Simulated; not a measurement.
# NaBF4: a trial structure relaxed, part 2 of 3

Aim: relax NaBF4 from this start, structure reported for this formula (Cmcm, No. 63), and see where it ends.

DFT PBE, scalar-relativistic, plane waves, PAW. The steps go on from the part before.

## 3. Rough relaxation on the coarse mesh

File input.yaml:

```yaml
crystal:
  lattice:
    - [3.4184, -3.13095, 0.0]
    - [3.4184, 3.13095, 0.0]
    - [0.0, 0.0, 6.7916]
  atoms:
    - { symbol: Na, position: [0.3448, 0.6552, 0.25] }
    - { symbol: Na, position: [0.6552, 0.3448, 0.75] }
    - { symbol: B, position: [0.8392, 0.1608, 0.25] }
    - { symbol: B, position: [0.1608, 0.8392, 0.75] }
    - { symbol: F, position: [0.708, 0.292, 0.0846] }
    - { symbol: F, position: [0.292, 0.708, 0.5846] }
    - { symbol: F, position: [0.292, 0.708, 0.9154] }
    - { symbol: F, position: [0.708, 0.292, 0.4154] }
    - { symbol: F, position: [0.1332, 0.1956, 0.25] }
    - { symbol: F, position: [0.8668, 0.8044, 0.75] }
    - { symbol: F, position: [0.1956, 0.1332, 0.75] }
    - { symbol: F, position: [0.8044, 0.8668, 0.25] }
basis:
  ecutwfc: 420
kpoints:
  mp_grid: { grid: [4, 4, 4] }
hamiltonian:
  xc: pbe
scf:
  occupations: { method: gaussian, width: 0.1 }
  lower_state_search: "off"
output:
  forces: true
  stress: true
  eigenvalues: true
relax:
  adjacent_minimum: "off"
  f_tol: 0.04
  max_steps: 70
  cell: { stress_tol: 0.4 }
```

Run with:

```console
$ dft run input.yaml --threads 1 --pin off --max-ram 2560MiB --backend cpu --events-out ev --progress --plain --runs-dir out
```

Log:

```text
Warning: RAYON_NUM_THREADS=1 ignored (pool sized by the plan → 1); use --threads N
Engine: dft, aarch64-unknown-linux-gnu
Pseudopotentials: kind: paw
Pseudopotential: Na, paw, valence charge 9, recommended cutoff 420 eV (normal), Na.paw
Pseudopotential: B, paw, valence charge 3, recommended cutoff 420 eV (normal), B.paw
Pseudopotential: F, paw, valence charge 7, recommended cutoff 420 eV (normal), F.paw
Functional definition: PBE
  parameter kappa = 0.804
  parameter beta = 0.06672455060314922
  exchange = pbe_x(kappa = kappa, mu = beta*pi^2/3)
  correlation = pbe_c(beta = beta)
Crystal: 12 atoms, lattice volume = 145.379 Å³
Basis set: ecut = 420 eV, 2835 PW (Γ), exchange–correlation on 64×64×96 points (8 copies of the dense FFT grid, shifted against one another)
Bands: 52, of which v1, the nominal top of the filled ones, is band 40 counted from 1 (39 counted from 0)
Symmetry: 8 space group operations
Space group: Cmcm (ITA 63), of the structure as read, at distance tolerance 5.3e-5 Å
k-points: 21 of 64
Non-local potential: Na, projectors of the file, l = 0: 3, l = 1: 2, l = 2: 1
Non-local potential: B, projectors of the file, l = 0: 2, l = 1: 2, l = 2: 1
Non-local potential: F, projectors of the file, l = 0: 2, l = 1: 2, l = 2: 1
PAW form: soft (Blöchl's): semilocal exchange-correlation on the pseudo side does not see the compensation charge
PAW one-centre angular grid: Na, 110 points (default); XC on 64 Gauss nodes
PAW one-centre angular grid: B, 110 points (default); XC on 64 Gauss nodes
PAW one-centre angular grid: F, 110 points (default); XC on 64 Gauss nodes
Initial density: superposition of atomic densities (neutral atoms: chi_scale 0, normalization atom), corrected by the library's trained network
Initial wavefunctions: pseudopotential atomic-orbital guess
Functional: x = pbe(κ = 0.804, μ = 0.2195149727645171), c = pbe(β = 0.06672455060314922)
SCF iter   1: F=—  HF=-9764.703660 eV  |F-HF|=—  |Δ(HF+E_count)|=         —  Δρ=1.14e-3  dr2=5.11e-4  ethr=1.77e-3  ⟨swp⟩=6.1  Hψ=4543  notcnv=0  defer=24
preconditioner: auto → Resta (q_TF=auto, 2.470 Å⁻¹)  ε∞=2.4  [insulator: Δε(μ)=8.030 eV  Ē_g=22.412 eV  σ=0.100 eV  W_gap=1.00  n_scr=36 (ndim 8)  ℏωp=26.8 eV  f_vac=0.216  D(μ)=0.00/eV (n_scr^D=0)  ε∞_Penn≈2.4]
SCF iter   2: F=—  HF=-9764.704660 eV  |F-HF|=—  |Δ(HF+E_count)|=   9.99e-4  Δρ=6.23e-4  dr2=1.65e-4  ethr=6.39e-7  ⟨swp⟩=2.2  Hψ=2123  notcnv=0  defer=33
SCF iter   3: F=—  HF=-9764.705140 eV  |F-HF|=—  |Δ(HF+E_count)|=   4.80e-4  Δρ=1.71e-4  dr2=2.72e-5  ethr=2.06e-7  ⟨swp⟩=2.0  Hψ=1758  notcnv=0  defer=33
SCF iter   4: F=—  HF=-9764.705225 eV  |F-HF|=—  |Δ(HF+E_count)|=   8.46e-5  Δρ=3.89e-5  dr2=2.25e-6  ethr=3.39e-8  ⟨swp⟩=2.0  Hψ=1696  notcnv=0  defer=33
SCF iter   5: F=—  HF=-9764.705225 eV  |F-HF|=—  |Δ(HF+E_count)|=   5.32e-7  Δρ=1.67e-5  dr2=3.97e-7  ethr=2.81e-9  ⟨swp⟩=2.0  Hψ=1464  notcnv=0  defer=33
SCF iter   6: F=-9764.705226 eV  HF=-9764.705226 eV  |F-HF|=5.07e-9  |Δ(HF+E_count)|=   6.17e-8  Δρ=5.91e-6  dr2=4.26e-8  ethr=1.25e-10  ⟨swp⟩=11.7  Hψ=4840  notcnv=0
SCF 1 converged in 6 iterations: F = -9764.705226 eV  dr2 = 4.26e-8
relax step   1: F+E_penalty+E_count = -9764.70522552 eV  Δ(F+E_penalty+E_count) = +0.000e0 eV  max|allowed force component| = 8.378e-1 eV/Å  Δτ_max = 0.0000 Å  P = +5.033 GPa  Ω = 145.379 Å³  (6 SCF iters, dr2 threshold 1.00e-7 eV, accepted)
Crystal: 12 atoms, lattice volume = 148.792 Å³
Basis set: ecut = 420 eV, 2919 PW (Γ), exchange–correlation on 64×64×96 points (8 copies of the dense FFT grid, shifted against one another)
Initial density: handed on by an earlier stage of this run
Initial wavefunctions: those handed on with the density
iter 1 solved again at ethr=1.35e-5 eV; its pass at ethr=3.10e-3 eV (dr2=1.08e-2 eV) is discarded
SCF iter   1: F=—  HF=-9764.787027 eV  |F-HF|=—  |Δ(HF+E_count)|=         —  Δρ=3.30e-3  dr2=1.04e-2  ethr=1.35e-5  ⟨swp⟩=2.0  Hψ=5197  notcnv=0
preconditioner: auto → Resta (q_TF=auto, 2.460 Å⁻¹)  ε∞=2.4  [insulator: Δε(μ)=7.913 eV  Ē_g=22.166 eV  σ=0.100 eV  W_gap=1.00  n_scr=36 (ndim 8)  ℏωp=26.5 eV  f_vac=0.229  D(μ)=0.00/eV (n_scr^D=0)  ε∞_Penn≈2.4]
SCF iter   2: F=—  HF=-9764.783520 eV  |F-HF|=—  |Δ(HF+E_count)|=   3.51e-3  Δρ=1.29e-3  dr2=2.13e-3  ethr=1.31e-5  ⟨swp⟩=2.2  Hψ=1725  notcnv=0
SCF iter   3: F=—  HF=-9764.782847 eV  |F-HF|=—  |Δ(HF+E_count)|=   6.73e-4  Δρ=5.00e-4  dr2=3.86e-4  ethr=2.66e-6  ⟨swp⟩=2.0  Hψ=1258  notcnv=0
SCF iter   4: F=—  HF=-9764.782809 eV  |F-HF|=—  |Δ(HF+E_count)|=   3.78e-5  Δρ=1.28e-4  dr2=3.22e-5  ethr=4.82e-7  ⟨swp⟩=2.0  Hψ=1591  notcnv=0
SCF iter   5: F=—  HF=-9764.782807 eV  |F-HF|=—  |Δ(HF+E_count)|=   2.73e-6  Δρ=4.18e-5  dr2=1.62e-6  ethr=4.03e-8  ⟨swp⟩=2.2  Hψ=1677  notcnv=0
SCF iter   6: F=-9764.782807 eV  HF=-9764.782807 eV  |F-HF|=1.14e-7  |Δ(HF+E_count)|=   6.30e-7  Δρ=1.00e-5  dr2=8.57e-8  ethr=1.50e-9  ⟨swp⟩=8.5  Hψ=4676  notcnv=0
SCF 2 converged in 6 iterations: F = -9764.782807 eV  dr2 = 8.57e-8
relax step   2: F+E_penalty+E_count = -9764.78280750 eV  Δ(F+E_penalty+E_count) = -7.758e-2 eV  max|allowed force component| = 3.512e-1 eV/Å  Δτ_max = 0.0051 Å  P = +2.096 GPa  Ω = 148.792 Å³  energy of the carried Pulay correction = -1.347e-2 eV  (6 SCF iters, dr2 threshold 1.20e-6 eV, accepted)
Crystal: 12 atoms, lattice volume = 151.074 Å³
Basis set: ecut = 420 eV, 2975 PW (Γ), exchange–correlation on 64×64×96 points (8 copies of the dense FFT grid, shifted against one another)
iter 1 solved again at ethr=6.67e-6 eV; its pass at ethr=3.10e-3 eV (dr2=5.33e-3 eV) is discarded
SCF iter   1: F=—  HF=-9764.797044 eV  |F-HF|=—  |Δ(HF+E_count)|=         —  Δρ=2.56e-3  dr2=5.25e-3  ethr=6.67e-6  ⟨swp⟩=2.0  Hψ=4633  notcnv=0
preconditioner: auto → Resta (q_TF=auto, 2.454 Å⁻¹)  ε∞=2.4  [insulator: Δε(μ)=7.842 eV  Ē_g=22.025 eV  σ=0.100 eV  W_gap=1.00  n_scr=36 (ndim 8)  ℏωp=26.3 eV  f_vac=0.231  D(μ)=0.00/eV (n_scr^D=0)  ε∞_Penn≈2.4]
SCF iter   2: F=—  HF=-9764.795381 eV  |F-HF|=—  |Δ(HF+E_count)|=   1.66e-3  Δρ=1.03e-3  dr2=1.04e-3  ethr=6.56e-6  ⟨swp⟩=3.0  Hψ=1932  notcnv=0
SCF iter   3: F=—  HF=-9764.795165 eV  |F-HF|=—  |Δ(HF+E_count)|=   2.16e-4  Δρ=3.71e-4  dr2=1.85e-4  ethr=1.30e-6  ⟨swp⟩=2.0  Hψ=1259  notcnv=0
SCF iter   4: F=—  HF=-9764.795114 eV  |F-HF|=—  |Δ(HF+E_count)|=   5.05e-5  Δρ=8.71e-5  dr2=1.65e-5  ethr=2.31e-7  ⟨swp⟩=2.7  Hψ=1789  notcnv=0
SCF iter   5: F=-9764.795112 eV  HF=-9764.795112 eV  |F-HF|=1.64e-7  |Δ(HF+E_count)|=   1.95e-6  Δρ=2.95e-5  dr2=8.07e-7  ethr=1.50e-9  ⟨swp⟩=7.4  Hψ=5507  notcnv=0
SCF 3 converged in 5 iterations: F = -9764.795112 eV  dr2 = 8.07e-7
relax step   3: F+E_penalty+E_count = -9764.79511229 eV  Δ(F+E_penalty+E_count) = -1.230e-2 eV  max|allowed force component| = 1.835e-2 eV/Å  Δτ_max = 0.0062 Å  P = +0.102 GPa  Ω = 151.074 Å³  energy of the carried Pulay correction = -2.230e-2 eV  (5 SCF iters, dr2 threshold 1.20e-6 eV, accepted)
Initial wavefunctions: pseudopotential atomic-orbital guess (no wavefunctions were taken with the density)
iter 1 solved again at ethr=1.02e-7 eV; its pass at ethr=3.10e-3 eV (dr2=8.14e-5 eV) is discarded
SCF iter   1: F=—  HF=-9764.820642 eV  |F-HF|=—  |Δ(HF+E_count)|=         —  Δρ=5.65e-4  dr2=5.57e-5  ethr=1.02e-7  ⟨swp⟩=2.5  Hψ=6996  notcnv=0
preconditioner: auto → Resta (q_TF=auto, 2.454 Å⁻¹)  ε∞=2.4  [insulator: Δε(μ)=7.852 eV  Ē_g=22.045 eV  σ=0.100 eV  W_gap=1.00  n_scr=36 (ndim 8)  ℏωp=26.3 eV  f_vac=0.228  D(μ)=0.00/eV (n_scr^D=0)  ε∞_Penn≈2.4]
SCF iter   2: F=—  HF=-9764.823950 eV  |F-HF|=—  |Δ(HF+E_count)|=   3.31e-3  Δρ=2.52e-4  dr2=1.27e-5  ethr=6.97e-8  ⟨swp⟩=2.0  Hψ=1889  notcnv=0
SCF iter   3: F=—  HF=-9764.824904 eV  |F-HF|=—  |Δ(HF+E_count)|=   9.54e-4  Δρ=9.39e-5  dr2=1.36e-6  ethr=1.59e-8  ⟨swp⟩=2.2  Hψ=1382  notcnv=0
SCF iter   4: F=—  HF=-9764.825030 eV  |F-HF|=—  |Δ(HF+E_count)|=   1.26e-4  Δρ=3.44e-6  dr2=1.50e-8  ethr=1.70e-9  ⟨swp⟩=2.0  Hψ=1596  notcnv=0
SCF iter   5: F=-9764.825030 eV  HF=-9764.825030 eV  |F-HF|=3.44e-9  |Δ(HF+E_count)|=   1.27e-8  Δρ=8.97e-7  dr2=1.80e-9  ethr=9.60e-12  ⟨swp⟩=6.8  Hψ=4079  notcnv=0
SCF 4 converged in 5 iterations: F = -9764.825030 eV  dr2 = 1.80e-9
relax step   4: F+E_penalty+E_count = -9764.82503022 eV  Δ(F+E_penalty+E_count) = -2.992e-2 eV  max|allowed force component| = 1.925e-2 eV/Å  Δτ_max = 0.0000 Å  P = +0.500 GPa  Ω = 151.074 Å³  stress off target by 6.39e-1 GPa  SCF on the basis re-selected at this cell (its energy is not comparable with the rows above)  (5 SCF iters)
basis re-selected at this cell: Δ(F+E_penalty+E_count) = -2.992e-2 eV, ΔP = +0.398 GPa vs the last step (what re-selecting the basis moved, of the pressure what is left beyond the Pulay correction that the steps carried, after the strain that the cell walked since its last selection, with what the two solves' SCF thresholds leave and, on support functions, any second-order correction that the steps lacked; it is no measure of the basis error at this ecutwfc). This SCF's stress stands 6.39e-1 GPa from its target on what of the cell is left free (relax.cell.stress_tol is 4.00e-1 GPa) and its largest allowed force component is 1.92e-2 eV/Å (relax.f_tol is 4.00e-2 eV/Å): not within both, so this SCF does not close the relaxation
Crystal: 12 atoms, lattice volume = 152.742 Å³
Basis set: ecut = 420 eV, 2983 PW (Γ), exchange–correlation on 64×64×96 points (8 copies of the dense FFT grid, shifted against one another)
iter 1 solved again at ethr=1.83e-6 eV; its pass at ethr=3.10e-3 eV (dr2=1.46e-3 eV) is discarded
SCF iter   1: F=—  HF=-9764.821755 eV  |F-HF|=—  |Δ(HF+E_count)|=         —  Δρ=1.51e-3  dr2=1.39e-3  ethr=1.83e-6  ⟨swp⟩=2.0  Hψ=4549  notcnv=0
preconditioner: auto → Resta (q_TF=auto, 2.450 Å⁻¹)  ε∞=2.4  [insulator: Δε(μ)=7.813 eV  Ē_g=21.974 eV  σ=0.100 eV  W_gap=1.00  n_scr=36 (ndim 8)  ℏωp=26.2 eV  f_vac=0.235  D(μ)=0.00/eV (n_scr^D=0)  ε∞_Penn≈2.4]
SCF iter   2: F=—  HF=-9764.821400 eV  |F-HF|=—  |Δ(HF+E_count)|=   3.56e-4  Δρ=7.52e-4  dr2=4.09e-4  ethr=1.74e-6  ⟨swp⟩=2.0  Hψ=1218  notcnv=0
SCF iter   3: F=—  HF=-9764.821393 eV  |F-HF|=—  |Δ(HF+E_count)|=   7.09e-6  Δρ=1.91e-4  dr2=5.16e-5  ethr=5.11e-7  ⟨swp⟩=2.2  Hψ=1724  notcnv=0
SCF iter   4: F=—  HF=-9764.821377 eV  |F-HF|=—  |Δ(HF+E_count)|=   1.53e-5  Δρ=8.51e-5  dr2=6.57e-6  ethr=6.45e-8  ⟨swp⟩=2.0  Hψ=1817  notcnv=0
SCF iter   5: F=-9764.821377 eV  HF=-9764.821376 eV  |F-HF|=2.31e-7  |Δ(HF+E_count)|=   1.12e-6  Δρ=2.87e-5  dr2=5.06e-7  ethr=1.28e-9  ⟨swp⟩=6.5  Hψ=5530  notcnv=0
SCF 5 converged in 5 iterations: F = -9764.821377 eV  dr2 = 5.06e-7
relax step   5: F+E_penalty+E_count = -9764.82137659 eV  Δ(F+E_penalty+E_count) = +3.654e-3 eV  max|allowed force component| = 1.617e-2 eV/Å  Δτ_max = 0.0067 Å  P = +0.102 GPa  Ω = 152.742 Å³  energy of the carried Pulay correction = -6.680e-3 eV  (5 SCF iters, dr2 threshold 1.02e-6 eV, accepted)
iter 1 solved again at ethr=2.43e-8 eV; its pass at ethr=3.10e-3 eV (dr2=1.95e-5 eV) is discarded
SCF iter   1: F=—  HF=-9764.826110 eV  |F-HF|=—  |Δ(HF+E_count)|=         —  Δρ=1.99e-4  dr2=4.10e-6  ethr=2.43e-8  ⟨swp⟩=3.4  Hψ=7624  notcnv=0
preconditioner: auto → Resta (q_TF=auto, 2.450 Å⁻¹)  ε∞=2.4  [insulator: Δε(μ)=7.803 eV  Ē_g=21.982 eV  σ=0.100 eV  W_gap=1.00  n_scr=36 (ndim 8)  ℏωp=26.2 eV  f_vac=0.232  D(μ)=0.00/eV (n_scr^D=0)  ε∞_Penn≈2.4]
SCF iter   2: F=—  HF=-9764.827357 eV  |F-HF|=—  |Δ(HF+E_count)|=   1.25e-3  Δρ=9.58e-5  dr2=1.04e-6  ethr=5.12e-9  ⟨swp⟩=2.0  Hψ=1932  notcnv=0
SCF iter   3: F=—  HF=-9764.827711 eV  |F-HF|=—  |Δ(HF+E_count)|=   3.54e-4  Δρ=3.12e-5  dr2=1.27e-7  ethr=1.30e-9  ⟨swp⟩=2.0  Hψ=1562  notcnv=0
SCF iter   4: F=-9764.827748 eV  HF=-9764.827748 eV  |F-HF|=4.61e-8  |Δ(HF+E_count)|=   3.71e-5  Δρ=1.66e-6  dr2=4.70e-9  ethr=9.60e-12  ⟨swp⟩=5.6  Hψ=4937  notcnv=0
SCF 6 converged in 4 iterations: F = -9764.827748 eV  dr2 = 4.70e-9
relax step   6: F+E_penalty+E_count = -9764.82774814 eV  Δ(F+E_penalty+E_count) = -6.372e-3 eV  max|allowed force component| = 1.584e-2 eV/Å  Δτ_max = 0.0000 Å  P = +0.141 GPa  Ω = 152.742 Å³  stress off target by 2.20e-1 GPa  SCF on the basis re-selected at this cell (its energy is not comparable with the rows above)  (4 SCF iters)
basis re-selected at this cell: Δ(F+E_penalty+E_count) = -6.372e-3 eV, ΔP = +0.039 GPa vs the last step (what re-selecting the basis moved, of the pressure what is left beyond the Pulay correction that the steps carried, after the strain that the cell walked since its last selection, with what the two solves' SCF thresholds leave and, on support functions, any second-order correction that the steps lacked; it is no measure of the basis error at this ecutwfc). This SCF's stress stands 2.20e-1 GPa from its target on what of the cell is left free (relax.cell.stress_tol is 4.00e-1 GPa) and its largest allowed force component is 1.58e-2 eV/Å (relax.f_tol is 4.00e-2 eV/Å): within both
SCF converged after 4 iterations
Free energy (F): -9764.827748 eV
Harris-Foulkes:  -9764.827748 eV  (|F-HF|=4.61e-8)
Internal energy: -9764.827748 eV  (E = F + TS)
E sigma→0 (E₀):  -9764.827748 eV
Fermi energy:    2.705182 eV
--- Per-component energies (eV) ---
  E_band       = -944.882959
  E_kinetic    = 1995.877479
  E_local      = -8035.731642  (includes V_loc(G=0)·N_el)
  E_nonlocal   = 839.085962
  E_hartree    = 2932.808501
  E_xc         = -779.600667
  E_vxc        = -993.288885  (∫ρ·V_xc dr)
  E_paw        = -2290.024598  (= ΣΔE_a)
  E_vpaw       = -616.461257  (= ΣTr[D̂ρ^β])
  E_aug_tail   = 0.016885  (compensation charges beyond the density's cutoff)
  E_ewald      = -4427.259667
  E_smearing   = -0.000000  (= −TS)
  E_closure    = 0.000000  (closes the sum)
  Σ components = -9764.827748   (vs F -9764.827748, Δ=0.00e0)
--- Forces (eV/Å), atoms counted from 1 ---
  atom   1  Na     0.00000000     0.00045768     0.00000000
  atom   2  Na    -0.00000000    -0.00045768     0.00000000
  atom   3  B     -0.00000000     0.00073048     0.00000000
  atom   4  B      0.00000000    -0.00073048     0.00000000
  atom   5  F     -0.00000000     0.00101208     0.01584310
  atom   6  F      0.00000000    -0.00101208     0.01584310
  atom   7  F      0.00000000    -0.00101208    -0.01584310
  atom   8  F     -0.00000000     0.00101208    -0.01584310
  atom   9  F     -0.00313850    -0.00127371     0.00000000
  atom  10  F      0.00313850     0.00127371     0.00000000
  atom  11  F     -0.00313850     0.00127371     0.00000000
  atom  12  F      0.00313850    -0.00127371     0.00000000
  max |Σ_I F_I| component: 1.73e-18 eV/Å
--- Stress (GPa, compression-positive) ---
        0.118185       0.000000       0.000000
        0.000000       0.083121       0.000000
        0.000000       0.000000       0.220264
  P = ⅓ Tr σ = 0.1405 GPa (1.405 kbar)
--- Band table (eV; the first three rows and the last of 21) ---
  k-point 0: bands = ["-48.2250", "-48.2246", "-23.1890", "-23.0968", "-21.7898", "-21.7271", "-21.7104", "-21.6778", "-21.6746", "-21.6582", "-20.1409", "-20.1270", "-20.1262", "-20.1259", "-20.1055", "-20.0700", "-6.8981", "-6.5535", "-5.4128", "-5.4128", "-5.3907", "-5.3413", "-5.2767", "-4.9110", "-2.9808", "-2.7804", "-2.7211", "-2.5572", "-2.5329", "-2.4079", "-2.2079", "-2.0070", "-1.9925", "-1.9753", "-1.6327", "-1.6079", "-1.6016", "-1.5147", "-1.4199", "-1.4148", "6.6063", "9.7609", "10.3341", "12.5714", "12.7832", "13.1945", "13.1981", "13.5641", "13.9931", "14.0676", "14.3455", "14.3912"]
  k-point 1: bands = ["-48.2249", "-48.2247", "-23.1795", "-23.1149", "-21.7636", "-21.7236", "-21.7224", "-21.6749", "-21.6715", "-21.6611", "-20.1432", "-20.1302", "-20.1268", "-20.1260", "-20.1036", "-20.0805", "-6.8446", "-6.6005", "-5.4059", "-5.4026", "-5.3838", "-5.3521", "-5.2249", "-4.9750", "-2.9506", "-2.8024", "-2.6347", "-2.5562", "-2.5403", "-2.3692", "-2.1772", "-2.1043", "-2.0478", "-2.0325", "-1.6077", "-1.5909", "-1.5852", "-1.5190", "-1.4411", "-1.4355", "6.9014", "8.7721", "11.4012", "12.7717", "12.8922", "13.1776", "13.2394", "13.6425", "13.9560", "14.0447", "14.0980", "14.2533"]
  k-point 2: bands = ["-48.2248", "-48.2248", "-23.1513", "-23.1513", "-21.7364", "-21.7364", "-21.6937", "-21.6937", "-21.6680", "-21.6680", "-20.1400", "-20.1400", "-20.1264", "-20.1264", "-20.0961", "-20.0961", "-6.7195", "-6.7195", "-5.3843", "-5.3843", "-5.3775", "-5.3775", "-5.1098", "-5.1098", "-2.8738", "-2.8738", "-2.5515", "-2.5515", "-2.4158", "-2.4158", "-2.1908", "-2.1908", "-2.1024", "-2.1024", "-1.5704", "-1.5704", "-1.5462", "-1.5462", "-1.4671", "-1.4671", "7.6896", "7.6896", "12.8076", "12.8076", "13.2001", "13.2001", "13.2394", "13.2394", "13.3277", "13.3277", "14.1981", "14.1981"]
  k-point 20: bands = ["-48.2247", "-48.2247", "-23.0633", "-23.0633", "-21.8286", "-21.8286", "-21.7283", "-21.7283", "-21.6921", "-21.6921", "-20.1315", "-20.1315", "-20.1030", "-20.1030", "-20.0885", "-20.0885", "-6.6814", "-6.6814", "-5.2970", "-5.2970", "-5.1013", "-5.1013", "-4.7833", "-4.7833", "-3.1596", "-3.1596", "-3.0103", "-3.0103", "-2.6651", "-2.6651", "-2.4949", "-2.4949", "-2.2524", "-2.2524", "-1.4255", "-1.4255", "-1.3585", "-1.3585", "-1.2089", "-1.2089", "10.4100", "10.4100", "10.6528", "10.6528", "11.2050", "11.2050", "11.5150", "11.5150", "13.2059", "13.2059", "13.8841", "13.8841"]
--- Relaxed structure (4 steps of the walk, 4 accepted, 2 SCFs on fresh bases) ---
  F+E_penalty+E_count = -9764.82774814 eV   max|allowed force component| = 1.584e-2 eV/Å   (the final SCF, on the basis selected at the relaxed cell)
  cell:  # Å, volume = 152.7421 Å³
    - [3.4759491225751256, -3.174235014834528, 0.0]
    - [3.4759491225751256, 3.174235014834528, 0.0]
    - [0.0, 0.0, 6.921754680025087]
  atoms:
    - { symbol: Na, position: [0.34465883605527864, 0.6553411639447213, 0.24999999999999997] }
    - { symbol: Na, position: [0.6553411639447213, 0.34465883605527864, 0.7499999999999999] }
    - { symbol: B, position: [0.838749379763287, 0.16125062023671283, 0.24999999999999997] }
    - { symbol: B, position: [0.16125062023671283, 0.838749379763287, 0.7499999999999999] }
    - { symbol: F, position: [0.707445643274208, 0.2925543567257918, 0.08455873842303802] }
    - { symbol: F, position: [0.2925543567257918, 0.707445643274208, 0.584558738423038] }
    - { symbol: F, position: [0.2925543567257918, 0.707445643274208, 0.9154412615769617] }
    - { symbol: F, position: [0.707445643274208, 0.2925543567257918, 0.41544126157696193] }
    - { symbol: F, position: [0.13317500303953497, 0.19711766467997602, 0.24999999999999997] }
    - { symbol: F, position: [0.8668249969604649, 0.8028823353200238, 0.7499999999999999] }
    - { symbol: F, position: [0.19711766467997602, 0.13317500303953497, 0.7499999999999999] }
    - { symbol: F, position: [0.8028823353200238, 0.8668249969604649, 0.24999999999999997] }
```

It took 93 s on 1 thread of Arm Neoverse N1, shared host; peak memory 0.43 GiB.

Step by step:

| step | E - E(step 1) (eV/cell) | largest force component (eV/Å) | pressure (GPa) | volume (Å³) |
| --- | --- | --- | --- | --- |
| 1 | 0.0000 | 0.8378 | 5.03 | 145.38 |
| 2 | -0.0776 | 0.3512 | 2.10 | 148.79 |
| 3 | -0.0899 | 0.0184 | 0.10 | 151.07 |
| 4 | -0.1198 | 0.0192 | 0.50 | 151.07 |
| 5 | -0.1162 | 0.0162 | 0.10 | 152.74 |
| 6 | -0.1225 | 0.0158 | 0.14 | 152.74 |

Step 1 is the start. Steps 4, 6 each repeat the geometry before them on a plane-wave basis chosen anew, so the energy can jump there without any move. The walk judges its steps with a correction for the finite basis (Pulay term) that this column leaves out, so accepted steps can climb here and lower ones be refused.

Lengths and angles in the start's conventional setting:

|  | before | after | change |
| --- | --- | --- | --- |
| a (Å) | 6.837 | 6.952 | +1.7 % |
| b (Å) | 6.262 | 6.348 | +1.4 % |
| c (Å) | 6.792 | 6.922 | +1.9 % |
| volume (Å³/atom) | 12.11 | 12.73 | +5.1 % |
| shortest distance (Å) | 1.386 | 1.411 | +1.8 % |
| space group (0.01 Å) | Cmcm | Cmcm | same |

The run keeps the 8 symmetry operations of the start, so it could not have lowered the symmetry.

(Part 2 of 3 ends here.)
